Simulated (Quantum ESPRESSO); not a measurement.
# CoIr (P-6m2) in Quantum ESPRESSO: reference runs, part 2 of 2

Quantum ESPRESSO 7.5. Earlier steps stand in the parts before.

### Step 3. Single point, PBEsol, collinear spin, ferromagnetic start (atoms moved at random, drawn with an rms of 0.05 Å)

File pw.in:

```
&CONTROL
  calculation = 'scf'
  prefix = 'pwscf'
  outdir = './tmp'
  pseudo_dir = './pseudo'
  tprnfor = .true.
  tstress = .true.
  disk_io = 'nowf'
/
&SYSTEM
  ibrav = 0
  nat = 2
  ntyp = 2
  ecutwfc = 56
  ecutrho = 448
  nbnd = 27
  occupations = 'smearing'
  smearing = 'fd'
  degauss = 0.00367493
  nspin = 2
  starting_magnetization(1) = 0.04
  starting_magnetization(2) = 0.1176
/
&ELECTRONS
  conv_thr = 4d-10
  electron_maxstep = 120
  mixing_beta = 0.3
/
ATOMIC_SPECIES
Ir   192.2170 ir_pbesol_v1.2.uspp.F.UPF
Co    58.9332 co_pbesol_v1.2.uspp.F.UPF
CELL_PARAMETERS angstrom
   2.6746398389    0.0000000000    0.0000000000
  -1.3373199195    2.3163060465    0.0000000000
   0.0000000000    0.0000000000    4.1025210000
ATOMIC_POSITIONS crystal
Ir     0.6623120000    0.3344260000    0.5083150000
Co     0.0128250000    0.0154180000    0.0053540000
K_POINTS automatic
11 11 7 0 0 0
```

Potentials or basis: GBRV 1.5 PBEsol.

On the command line:

```
$ OMP_NUM_THREADS=1 mpirun -n 2 pw.x -nk 2 -in pw.in > pw.out
```

pw.out:

```text
This program is part of the open-source Quantum ESPRESSO suite
     for quantum simulation of materials; please cite
[... 10 lines left out ...]
     --------------------
     sticks:   dense  smooth     PW     G-vecs:    dense   smooth      PW
     Sum         793     385    121                27389     9661    1701

     Using Slab Decomposition

     bravais-lattice index     =            0
     lattice parameter (alat)  =       5.0543  a.u.
     unit-cell volume          =     171.5176 (a.u.)^3
     number of atoms/cell      =            2
     number of atomic types    =            2
     number of electrons       =        32.00
     number of Kohn-Sham states=           27
     kinetic-energy cutoff     =      56.0000  Ry
     charge density cutoff     =     448.0000  Ry
     scf convergence threshold =      4.0E-10
     mixing beta               =       0.3000
     number of iterations used =            8  plain     mixing
     Exchange-correlation= SLA  PW   PSX  PSC
                           (   1   4  10   8   0   0   0)

     celldm(1)=   5.054337  celldm(2)=   0.000000  celldm(3)=   0.000000
     celldm(4)=   0.000000  celldm(5)=   0.000000  celldm(6)=   0.000000

     crystal axes: (cart. coord. in units of alat)
               a(1) = (   1.000000   0.000000   0.000000 )
               a(2) = (  -0.500000   0.866025   0.000000 )
               a(3) = (   0.000000   0.000000   1.533859 )

     reciprocal axes: (cart. coord. in units 2 pi/alat)
               b(1) = (  1.000000  0.577350 -0.000000 )
               b(2) = (  0.000000  1.154701  0.000000 )
               b(3) = (  0.000000 -0.000000  0.651950 )

     PseudoPot. # 1 for Ir read from file:
     ir_pbesol_v1.2.uspp.F.UPF
     Pseudo is Ultrasoft + core correction, Zval = 15.0
     Generated by new atomic code, or converted to UPF format
     Using radial grid of  983 points,  7 beta functions with:
                l(1) =   0
                l(2) =   0
                l(3) =   1
                l(4) =   1
                l(5) =   1
                l(6) =   2
                l(7) =   2
     Q(r) pseudized with  8 coefficients,  rinner =    1.400   1.400   1.400
                                                       1.400   1.400

     PseudoPot. # 2 for Co read from file:
     co_pbesol_v1.2.uspp.F.UPF
     Pseudo is Ultrasoft + core correction, Zval = 17.0
     Generated by new atomic code, or converted to UPF format
     Using radial grid of  863 points,  6 beta functions with:
                l(1) =   0
                l(2) =   0
                l(3) =   1
                l(4) =   1
                l(5) =   2
                l(6) =   2
     Q(r) pseudized with  8 coefficients,  rinner =    1.200   1.200   1.200
                                                       1.200   1.200

     atomic species   valence    mass     pseudopotential
     Ir               15.00   192.21700     Ir( 1.00)
     Co               17.00    58.93320     Co( 1.00)

     Starting magnetic structure
     atomic species   magnetization
     Ir              0.040
     Co              0.118

     No symmetry found

   Cartesian axes

     site n.     atom                  positions (alat units)
         1        Ir     tau(   1) = (   0.4950990   0.2896214   0.7796837  )
         2        Co     tau(   2) = (   0.0051160   0.0133524   0.0082123  )

     number of k points=   424  Fermi-Dirac smearing, width (Ry)=  0.0037

     Number of k-points >= 100: set verbosity='high' to print them.

     Dense  grid:    27389 G-vectors     FFT dimensions: (  36,  36,  54)

     Smooth grid:     9661 G-vectors     FFT dimensions: (  25,  25,  40)

     Check: negative core charge=   -0.000014
     Generating pointlists ...
     new r_m :   0.3908 (alat units)  1.9753 (a.u.) for type    1
     new r_m :   0.3908 (alat units)  1.9753 (a.u.) for type    2

     Initial potential from superposition of free atoms

     starting charge      30.5000, renormalised to      32.0000

     negative rho (up, down):  1.973E-01 1.822E-01
     Starting wfcs are   25 randomized atomic wfcs +    2 random wfcs

     Self-consistent Calculation

     iteration #  1     ecut=    56.00 Ry     beta= 0.30
     Davidson diagonalization with overlap
     ethr =  1.00E-02,  avg # of iterations =  5.5

     negative rho (up, down):  1.821E-01 1.688E-01

     total energy              =    -478.30082950 Ry
     estimated scf accuracy    <       6.98834724 Ry

     total magnetization       =     1.64 Bohr mag/cell
     absolute magnetization    =     1.70 Bohr mag/cell

     iteration #  2     ecut=    56.00 Ry     beta= 0.30
     Davidson diagonalization with overlap
     ethr =  1.00E-02,  avg # of iterations =  2.0

     negative rho (up, down):  1.730E-01 1.608E-01
[... 169 lines left out ...]
     total energy              =    -479.93118533 Ry
     estimated scf accuracy    <          2.5E-09 Ry

     total magnetization       =     2.04 Bohr mag/cell
     absolute magnetization    =     2.22 Bohr mag/cell

     iteration # 17     ecut=    56.00 Ry     beta= 0.30
     Davidson diagonalization with overlap
     ethr =  7.68E-12,  avg # of iterations =  2.0

     negative rho (up, down):  1.641E-01 1.493E-01

     Magnetic moment per site  (integrated on atomic sphere of radius R)
     atom   1 (R=0.391)  charge= 12.1871  magn=  0.3273
     atom   2 (R=0.391)  charge= 15.6720  magn=  1.7731

     End of self-consistent calculation

     Number of k-points >= 100: set verbosity='high' to print the bands.

     the Fermi energy is    21.4744 ev

!    total energy              =    -479.93118533 Ry
     estimated scf accuracy    <          3.0E-10 Ry
     smearing contrib. (-TS)   =      -0.00164920 Ry
     internal energy E=F+TS    =    -479.92953613 Ry

     The total energy is F=E-TS. E is the sum of the following terms:
     one-electron contribution =    -173.73623440 Ry
     hartree contribution      =     112.04250928 Ry
     xc contribution           =     -82.54993211 Ry
     ewald contribution        =    -335.68587891 Ry

     total magnetization       =     2.04 Bohr mag/cell
     absolute magnetization    =     2.22 Bohr mag/cell

     convergence has been achieved in  17 iterations

     negative rho (up, down):  1.641E-01 1.493E-01

     Forces acting on atoms (cartesian axes, Ry/au):

     atom    1 type  1   force =     0.00451973    0.00539988   -0.00613674
     atom    2 type  2   force =    -0.00451973   -0.00539988    0.00613674

     Total force =     0.013210     Total SCF correction =     0.000004

     Computing stress (Cartesian axis) and pressure

     negative rho (up, down):  1.641E-01 1.493E-01
          total   stress  (Ry/bohr**3)                   (kbar)     P=      -41.06
  -0.00044625   0.00002086  -0.00000356          -65.65        3.07       -0.52
   0.00002086  -0.00049383  -0.00000403            3.07      -72.65       -0.59
  -0.00000356  -0.00000403   0.00010272           -0.52       -0.59       15.11

=------------------------------------------------------------------------------=
   JOB DONE.
=------------------------------------------------------------------------------=
```

Run time: 5.8 min. Hardware: 2 MPI ranks of Intel Xeon at 2.70GHz, shared host; peak memory 0.66 GiB.

What came out:

```
Free energy                                           : -6529.7964 eV
Pressure                                              : -4.1 GPa
Largest force                                         : 0.240 eV/Å
Band gap on the k mesh                                : none (metal or under the smearing width)
Net moment                                            : 2.04 μB per cell
Absolute moment                                       : 2.22 μB per cell
Site moments                                          : Ir +0.33; Co +1.77 μB
Valence electrons inside the program's atomic spheres : Ir 12.19; Co 15.67
```

Forces in eV/Å, atoms in the order of the input:
```
Ir   0.116  0.139 -0.158
Co  -0.116 -0.139  0.158
```

Spin-orbit coupling is left out, which matters for the levels of Ir.
